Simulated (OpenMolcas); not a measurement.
**Cm⁵⁺ among point charges: CASSCF levels and susceptibility**

Aim: the splitting of the states of Cm⁵⁺ in the field of 12 point charges, its lowest levels with spin-orbit coupling and its magnetic susceptibility.

Method: state-averaged CASSCF, spin-orbit coupling by RASSI with atomic mean-field integrals. Code: OpenMolcas 26.06.

**1. The system**

* Species: Cm⁵⁺ (curium, Z = 96, 91 electrons)
* Basis: ANO-RCC-VDZP [8s7p5d3f1g], 84 functions
* Scalar Hamiltonian: DKH2, point nucleus
* Inactive shells: 1s 2s 2p 3s 3p 3d 4s 4p 4d 4f 5s 5p 5d 6s 6p
* Active space: 5 electrons in 7 orbitals (5f)
* Some configurations of this space: 5f5
* Orbitals: optimised for the highest spin of each parity, averaged over all roots

Outer shells as boxes (Hund's rule):

5f5
```
5f [↑ ][↑ ][↑ ][↑ ][↑ ][  ][  ]
```

The ion sits among 12 point charges of -2 e arranged as a cuboctahedron (Oh), 2.38 Å from the ion.

Each step is its own input file, run in one work folder so that later steps find the files of earlier ones. Labels, J, g values, rates, χT and fits are worked out afterwards by a script from the matrices that RASSI stores. The input lists half of the charges; inversion (Group=XYZ) makes the rest.

**2. One- and two-electron integrals**

a.inp

```
&GATEWAY
Coord
1

Cm 0.0 0.0 0.0
Basis=ANO-RCC-VDZP
Group=XYZ
NoMove
AngMom=0.0 0.0 0.0
AMFI
XField
6 Angstrom 0
1.682914 1.682914 0.000000 -2.000000
1.682914 -1.682914 0.000000 -2.000000
0.000000 1.682914 1.682914 -2.000000
0.000000 1.682914 -1.682914 -2.000000
1.682914 0.000000 1.682914 -2.000000
1.682914 0.000000 -1.682914 -2.000000
&SEWARD
```

Launch:

```bash
$ OMP_NUM_THREADS=1 MOLCAS_MEM=2252 MOLCAS_PROJECT=a pymolcas a.inp > a.log
```

Log:

```text
Basis set label: CM.ANO-RCC...8S7P5D3F1G.

      Electronic valence basis set:
      ------------------
      Associated Effective Charge  96.000000 au
      Associated Actual Charge     96.000000 au
      Nuclear Model: Point charge

      Shell  nPrim  nBasis  Cartesian Spherical Contaminant
         s      26       8        X
         p      23       7        X
         d      17       5                 X
         f      13       3                 X
         g       5       1                 X
                  Relativistic Douglas-Kroll-Hess integrals:
                    - DKH order of Hamiltonian: 2
                    - DKH order of Properties : 0
                  Atomic mean-field integrals
```

**3. CASSCF: sextets of odd parity, 21 roots**

a.inp

```
&RASSCF
FileOrb=start.orb
Symmetry=2
Spin=6
nActEl=5 0 0
Inactive=21 22
Ras2=0 7
CIRoot=21 21 1
SDav=21
CIMx=300
Iter=120 100
PrWF=0.3
OrbListing=Nothing
MaxOrb=0
>>> COPY $Project.JobIph JOB001
```

Launch:

```bash
$ OMP_NUM_THREADS=1 MOLCAS_MEM=2252 MOLCAS_PROJECT=a pymolcas a.inp > a.log
```

start.orb holds the contracted functions of the basis, ordered by shell, or the orbitals of the step before.

Log, cut to the lines that bear on the results:

```text
[...]
      Number of active orbitals                  7
[...]
      Spin quantum number                      2.5
[...]
      Active orbitals                            0   7
[...]
      Number of CSFs                            21
      Number of root(s) required                21
[...]
      Convergence after 10 iterations
[...]
      Natural orbitals and occupation numbers for root  1
      sym 2:   0.935991   0.723937   0.340072   1.000000   0.340072   0.723937   0.935991
      Natural orbitals and occupation numbers for root  2
      sym 2:   1.000000   0.705001   0.348321   0.946679   0.705001   0.348321   0.946679
      Natural orbitals and occupation numbers for root  3
      sym 2:   0.348393   0.704845   0.946762   0.946762   0.704845   0.348393   1.000000
::    RASSCF root number  1 Total energy: -31213.23723701
::    RASSCF root number  2 Total energy: -31213.23723701
::    RASSCF root number  3 Total energy: -31213.23723701
[...]
::    RASSCF root number 18 Total energy: -31213.21018409
::    RASSCF root number 19 Total energy: -31213.11823967
::    RASSCF root number 20 Total energy: -31213.11823967
::    RASSCF root number 21 Total energy: -31213.11823967
```

**4. Reference wave functions, quartets of odd parity, 162 roots**

a.inp

```
&RASSCF
FileOrb=start.orb
Symmetry=2
Spin=4
nActEl=5 0 0
Inactive=21 22
Ras2=0 7
CIRoot=162 162 1
SDav=224
CIMx=300
Iter=120 100
PrWF=0.3
OrbListing=Nothing
MaxOrb=0
CIOnly
>>> COPY $Project.JobIph JOB002
```

Log, cut to the lines that bear on the results:

```text
[...]
      Number of active orbitals                  7
[...]
      Spin quantum number                      1.5
[...]
      Active orbitals                            0   7
[...]
      Number of CSFs                           224
      Number of root(s) required               162
[...]
      Natural orbitals and occupation numbers for root  1
      sym 2:   1.269296   0.856977   0.336331   0.907633   0.388153   0.336822   0.904786
      Natural orbitals and occupation numbers for root  2
      sym 2:   1.269663   0.856920   0.388174   0.907265   0.335371   0.337800   0.904806
      Natural orbitals and occupation numbers for root  3
      sym 2:   0.906978   0.857342   0.336467   1.267207   0.336735   0.387884   0.907387
::    RASSCF root number  1 Total energy: -31213.14769521
::    RASSCF root number  2 Total energy: -31213.14769521
::    RASSCF root number  3 Total energy: -31213.14769521
[...]
::    RASSCF root number 27 Total energy: -31213.14470875
::    RASSCF root number 28 Total energy: -31213.14470875
::    RASSCF root number 29 Total energy: -31213.14470875
::    RASSCF root number 30 Total energy: -31213.14465000
```

CIOnly: the orbitals of an earlier block are kept, and only the CI is solved.

**5. Reference wave functions, doublets of odd parity, 162 roots**

a.inp

```
&RASSCF
FileOrb=start.orb
Symmetry=2
Spin=2
nActEl=5 0 0
Inactive=21 22
Ras2=0 7
CIRoot=162 162 1
SDav=490
CIMx=300
Iter=120 100
PrWF=0.3
OrbListing=Nothing
MaxOrb=0
CIOnly
>>> COPY $Project.JobIph JOB003
```

Log, cut to the lines that bear on the results:

```text
[...]
      Number of active orbitals                  7
[...]
      Spin quantum number                      0.5
[...]
      Active orbitals                            0   7
[...]
      Number of CSFs                           490
      Number of root(s) required               162
[...]
      Natural orbitals and occupation numbers for root  1
      sym 2:   0.991235   0.749219   0.449238   0.889407   0.531530   0.518558   0.870814
      Natural orbitals and occupation numbers for root  2
      sym 2:   0.840014   0.749219   0.553367   0.946437   0.467681   0.479453   0.963829
      Natural orbitals and occupation numbers for root  3
      sym 2:   1.046643   0.734468   0.407915   0.868658   0.547200   0.551540   0.843576
::    RASSCF root number  1 Total energy: -31213.10199844
::    RASSCF root number  2 Total energy: -31213.10199844
::    RASSCF root number  3 Total energy: -31213.10190332
[...]
::    RASSCF root number 27 Total energy: -31213.09383693
::    RASSCF root number 28 Total energy: -31213.09365799
::    RASSCF root number 29 Total energy: -31213.09365799
::    RASSCF root number 30 Total energy: -31213.09314217
```

CIOnly: the orbitals of an earlier block are kept, and only the CI is solved.

**6. RASSI: spin-orbit coupling between the states**

a.inp

```
&RASSI
NrOfJobIphs=3 21 111 37
1 2 3 4 5 6 7 8 9 10 11 12 13 14 15 16 17 18 19 20 21
1 2 3 4 5 6 7 8 9 10 11 12 13 14 15 16 17 18 19 20 21 22 23 24 25 26 27
28 29 30 31 32 33 34 35 36 37 38 39 40 41 42 43 44 45 46 47 48 49 50 51
52 53 54 55 56 57 58 59 60 61 62 63 64 65 66 67 68 69 70 71 72 73 74 75
76 77 78 79 80 81 82 83 84 85 86 87 88 89 90 91 92 93 94 95 96 97 98 99
100 101 102 103 104 105 106 107 108 109 110 111
1 2 3 4 5 6 7 8 9 10 11 12 13 14 15 16 17 18 19 20 21 22 23 24 25 26 27
28 29 30 31 32 33 34 35 36 37
IphNames
JOB001
JOB002
JOB003
EJob
SpinOrbit
DIPRint=1.0
SOCoupling=1000.0
Subsets=2
Property=9
'ANGMOM' 1 'ANGMOM' 2 'ANGMOM' 3 'MLTPL  1' 1 'MLTPL  1' 2 'MLTPL  1' 3
'AMFI' 1 'AMFI' 2 'AMFI' 3
SOProperty=3
'ANGMOM' 1 'ANGMOM' 2 'ANGMOM' 3
```

Log:

```text
SPIN-FREE ENERGIES:
  (Shifted by EMIN (a.u.) =     -31213.2372370080)

 SF State       Relative EMIN(au)   Rel lowest level(eV)    D:o, cm**(-1)      L_eff

     1             0.0000000000        0.0000000000              0.0000         5.0
     2             0.0000000000        0.0000000000              0.0000         5.0
     3             0.0000000000        0.0000000000              0.0000         5.0
     4             0.0019489687        0.0530341403            427.7492         5.0
     5             0.0019489687        0.0530341403            427.7492         5.0
     6             0.0020223780        0.0550317098            443.8607         5.0
     7             0.0020223780        0.0550317098            443.8607         5.0
     8             0.0020223780        0.0550317098            443.8607         5.0
     9             0.0023585489        0.0641793841            517.6416         5.0
    10             0.0023585489        0.0641793841            517.6416         5.0
    11             0.0023585489        0.0641793841            517.6416         5.0
    12             0.0266559883        0.7253463923           5850.3132         3.0
    13             0.0267073564        0.7267441919           5861.5872         3.0
    14             0.0267073564        0.7267441919           5861.5872         3.0
    15             0.0267073564        0.7267441919           5861.5872         3.0
    16             0.0270529132        0.7361472703           5937.4282         3.0
    17             0.0270529132        0.7361472703           5937.4282         3.0
    18             0.0270529132        0.7361472703           5937.4282         3.0
    22             0.0895417970        2.4365564221          19652.1529         7.7
    23             0.0895417970        2.4365564221          19652.1529         7.7
    24             0.0895417970        2.4365564221          19652.1529         7.7
    25             0.0901880586        2.4541420966          19793.9909         6.0
    26             0.0901880586        2.4541420966          19793.9909         6.0
    27             0.0902600596        2.4561013433          19809.7933         8.2
    28             0.0902600596        2.4561013433          19809.7933         8.2
    29             0.0902600596        2.4561013433          19809.7933         8.2
    30             0.0905470363        2.4639103786          19872.7774         6.3
    31             0.0905470363        2.4639103786          19872.7774         6.3
    32             0.0905470363        2.4639103786          19872.7774         6.3
    33             0.0907106208        2.4683617391          19908.6801         6.2
    34             0.0915230353        2.4904686626          20086.9844         5.7
    35             0.0915230353        2.4904686626          20086.9844         5.7
    36             0.0915230353        2.4904686626          20086.9844         5.7
    37             0.0917040675        2.4953948008          20126.7164         6.1
    38             0.0917040675        2.4953948008          20126.7164         6.1
    39             0.0917040675        2.4953948008          20126.7164         6.1
    40             0.0919187257        2.5012359480          20173.8284         8.6
    41             0.0920651577        2.5052205662          20205.9665         6.8
    42             0.0924248761        2.5150090033          20284.9156         7.8
    43             0.0924248761        2.5150090033          20284.9156         7.8
Eigenvalues of complex Hamiltonian:
   -----------------------------------
  (Shifted by EMIN (a.u.) =     -31213.2372370080)

 SO State       Relative EMIN(au)   Rel lowest level(eV)    D:o, cm**(-1)     J-value

     1            -0.0771342731        0.0000000014              0.0000         1.4
     2            -0.0771342731        0.0000000014              0.0000         1.4
     3            -0.0771342732        0.0000000000              0.0000         2.4
     4            -0.0771342732        0.0000000000              0.0000         2.4
     5            -0.0768033882        0.0090038382             72.6209         2.0
     6            -0.0768033882        0.0090038382             72.6209         2.0
     7            -0.0576949443        0.5289710870           4266.4395         2.5
     8            -0.0576949443        0.5289710863           4266.4395         3.1
     9            -0.0576949443        0.5289710870           4266.4395         2.5
    10            -0.0576949443        0.5289710863           4266.4395         3.1
    11            -0.0575151312        0.5338640502           4305.9040         2.8
    12            -0.0575151312        0.5338640502           4305.9040         2.8
    13            -0.0566984028        0.5560883626           4485.1551         2.8
    14            -0.0566984028        0.5560883626           4485.1551         2.8
    15            -0.0360841863        1.1170297696           9009.4527         3.3
    16            -0.0360841863        1.1170297691           9009.4527         3.8
    17            -0.0360841863        1.1170297696           9009.4527         3.3
    18            -0.0360841863        1.1170297691           9009.4527         3.8
    19            -0.0357824499        1.1252404363           9075.6762         2.8
    20            -0.0357824499        1.1252404363           9075.6762         2.8
    21            -0.0357824499        1.1252404355           9075.6762         4.2
    22            -0.0357824499        1.1252404355           9075.6762         4.2
    23            -0.0352855339        1.1387622073           9184.7366         3.6
    24            -0.0352855339        1.1387622073           9184.7366         3.6
    25            -0.0275928585        1.3480905696          10873.0837         1.5
    26            -0.0275928585        1.3480905698          10873.0837         1.0
    27            -0.0275928585        1.3480905698          10873.0837         0.9
    28            -0.0275928585        1.3480905696          10873.0837         1.5
    29            -0.0255124839        1.4047004456          11329.6732         0.6
    30            -0.0255124839        1.4047004456          11329.6732         0.6
    31            -0.0221360981        1.4965765856          12070.7042         2.1
    32            -0.0221360981        1.4965765856          12070.7042         2.1
    33            -0.0219746548        1.5009696808          12106.1369         2.1
    34            -0.0219746548        1.5009696808          12106.1369         2.2
    35            -0.0219746548        1.5009696809          12106.1369         1.9
    36            -0.0219746548        1.5009696809          12106.1369         1.8
    37            -0.0168382604        1.6407380918          13233.4452         4.4
    38            -0.0168382604        1.6407380918          13233.4452         4.4
    39            -0.0167888926        1.6420814590          13244.2802         4.4
    40            -0.0167888926        1.6420814590          13244.2802         4.4
    41            -0.0167544582        1.6430184676          13251.8376         4.4
Weights of the five most important spin-orbit-free states for each spin-orbit state.

 SO State  Total energy (au)           Spin-free states, spin, and weights
 -------------------------------------------------------------------------------------------------------
    1        -0.077134       3 2.5  0.1293    2 2.5  0.1131    5 2.5  0.1012    8 2.5  0.0985    7 2.5  0.0871
    2        -0.077134       3 2.5  0.1291    2 2.5  0.1135    5 2.5  0.1011    8 2.5  0.0984    7 2.5  0.0873
    3        -0.077134       1 2.5  0.1389    6 2.5  0.1042    4 2.5  0.1012    2 2.5  0.0939    3 2.5  0.0779
    4        -0.077134       1 2.5  0.1390    6 2.5  0.1043    4 2.5  0.1011    2 2.5  0.0937    3 2.5  0.0780
    5        -0.076803       9 2.5  0.1138   11 2.5  0.1138   10 2.5  0.1138    5 2.5  0.1060    4 2.5  0.1060
    6        -0.076803       9 2.5  0.1138   11 2.5  0.1138   10 2.5  0.1138    5 2.5  0.1060    4 2.5  0.1060
    7        -0.057695       3 2.5  0.1501    2 2.5  0.1374    4 2.5  0.1162   10 2.5  0.0900    1 2.5  0.0844
    8        -0.057695       1 2.5  0.1635    5 2.5  0.1162    2 2.5  0.1105    3 2.5  0.0978    9 2.5  0.0901
    9        -0.057695       3 2.5  0.1501    2 2.5  0.1373    4 2.5  0.1162   10 2.5  0.0900    1 2.5  0.0844
   10        -0.057695       1 2.5  0.1635    5 2.5  0.1162    2 2.5  0.1106    3 2.5  0.0978    9 2.5  0.0901
   11        -0.057515       6 2.5  0.1228    7 2.5  0.1228    8 2.5  0.1228   10 2.5  0.0665   11 2.5  0.0665
   12        -0.057515       6 2.5  0.1228    7 2.5  0.1228    8 2.5  0.1228   10 2.5  0.0665   11 2.5  0.0665
```

Time for these steps: 83 s (1 thread, shared host).

Spin-free states, with their symmetry labels:

```tsv
state	degeneracy	E (cm-1)	free-ion L (%)
6T1	3	0	H (100)
6E	2	428	H (100)
6T2	3	444	H (100)
6T1	3	518	H (99)
6A2	1	5850	F (100)
6T1	3	5862	F (99)
6T2	3	5937	F (100)
4T2	3	19652	M (54)
4E	2	19794	I (96)
4T1	3	19810	M (74)
4T2	3	19873	I (88)
4A2	1	19909	I (94)
4T2	3	20087	F (61)
4T1	3	20127	F (54)
4A1	1	20174	M (84)
4A2	1	20206	M (51)
4T2	3	20285	M (56)
4T1	3	20287	M (81)
4T1	3	20308	M (63)
4A1	1	20321	I (83)
4E	2	20330	M (98)
4T2	3	20571	M (46)
4T1	3	20598	M (42)
4A2	1	20664	F (55)
```

With spin-orbit coupling:

```csv
E (cm-1),Degeneracy,Label,2S+1,J,abs mJ (%),g
0.0,4,Γ8,6,2.50,1/2 (50),
72.6,2,Γ7,6,2.50,3/2 (83),0.61 0.61 0.61
4266,4,Γ8,6,3.50,3/2 (37),
4306,2,Γ7,6,3.50,5/2 (75),2.59 2.59 2.59
4485,2,Γ6,6,3.50,1/2 (58),1.96 1.96 1.96
9009,4,Γ8,6,4.49,5/2 (48),
9076,4,Γ8,6,4.50,3/2 (48),
9185,2,Γ6,6,4.47,1/2 (59),3.86 3.86 3.86
10873,4,Γ8,6,1.61,1/2 (50),
11330,2,Γ6,6,0.75,1/2 (99),0.58 0.58 0.58
12071,2,Γ7,6,2.66,3/2 (82),2.19 2.19 2.19
12106,4,Γ8,6,2.54,1/2 (50),
13233,2,Γ7,6,5.43,3/2 (47),4.26 4.26 4.26
13244,2,Γ6,6,5.47,7/2 (72),4.36 4.36 4.36
13252,4,Γ8,6,5.50,5/2 (37),
13348,4,Γ8,6,5.48,1/2 (30),
15401,4,Γ8,6,3.60,3/2 (37),
15428,2,Γ7,6,3.75,5/2 (73),4.19 4.19 4.19
15432,2,Γ6,6,3.53,1/2 (58),3.08 3.08 3.08
16325,2,Γ7,6,6.42,5/2 (40),5.99 5.99 5.99
16345,4,Γ8,6,6.48,1/2 (35),
16427,4,Γ8,6,6.48,11/2 (26),
16429,2,Γ6,6,6.49,9/2 (68),6.17 6.17 6.17
16468,2,Γ7,6,6.48,11/2 (44),5.20 5.20 5.20
```

The table of states holds 24 of 69 computed; the rest, higher up, is left out. Principal g values are given for doublets only; a zero marks a field direction without first-order Zeeman splitting.

Powder χT (cm³ K/mol): 0.08 at 2 K, 0.08 at 5 K, 0.09 at 10 K, 0.10 at 20 K, 0.12 at 50 K, 0.14 at 100 K, 0.15 at 150 K, 0.16 at 200 K, 0.17 at 250 K, 0.18 at 300 K.

Stevens parameters of the J = 5/2 multiplet, 73 cm⁻¹ wide (cm⁻¹): B40 = -2.017e-01, B44 = -1.009e+00.

Orbitals of the lowest block (energies include the constant potential of the surroundings):

```tsv
shell	space	energy (hartree)	mean occupation	⟨r²⟩ (bohr²)
1s	inactive	-4722.8192	2.000	0.000203
2s	inactive	-903.5155	2.000	0.00336
2p	inactive	-746.9416	6.000	0.00305
3s	inactive	-232.4413	2.000	0.0219
3p	inactive	-188.6543	6.000	0.0237
3d	inactive	-149.6143	10.000	0.0201
4s	inactive	-60.2693	2.000	0.101
4p	inactive	-45.6930	6.000	0.117
4d	inactive	-30.7237	10.000	0.128
4f	inactive	-15.5745	14.000	0.124
5s	inactive	-11.8910	2.000	0.426
5p	inactive	-7.1530	6.000	0.534
5d	inactive	-1.9061	10.000	0.730
5f	RAS2		5.000	1.39
6s	inactive	0.8645	2.000	2.02
6p	inactive	2.2223	6.000	2.72
```

**7. Outcome**

| quantity | value |
| --- | --- |
| method | CASSCF |
| spin-free ground state | 6T1, 3-fold in its orbital part |
| first state of the same spin within the active space | 6E at 428 cm⁻¹ |
| lowest level | 4-fold Γ8 |
| next level | 72.6 cm⁻¹ |
| χT at 300 K | 0.18 cm³ K/mol |
| effective moment at 300 K | 1.20 μB |

The spin-free ground state (6T1) comes to 100 % from free-ion H terms and keeps the highest spin of the shell. The quartets, doublets rest on orbitals optimised for another spin in at least one step, which raises them against the optimised states. Not all states of the active space went into the spin-orbit step. High states of lower spin are left out of the spin-orbit mixing, so the order of close 5f levels may be wrong. Point charges carry no covalency, so the field is a model and not that of real ligands.

Run time: the OpenMolcas run behind this needed 83 s of wall time on one thread (processor not recorded).
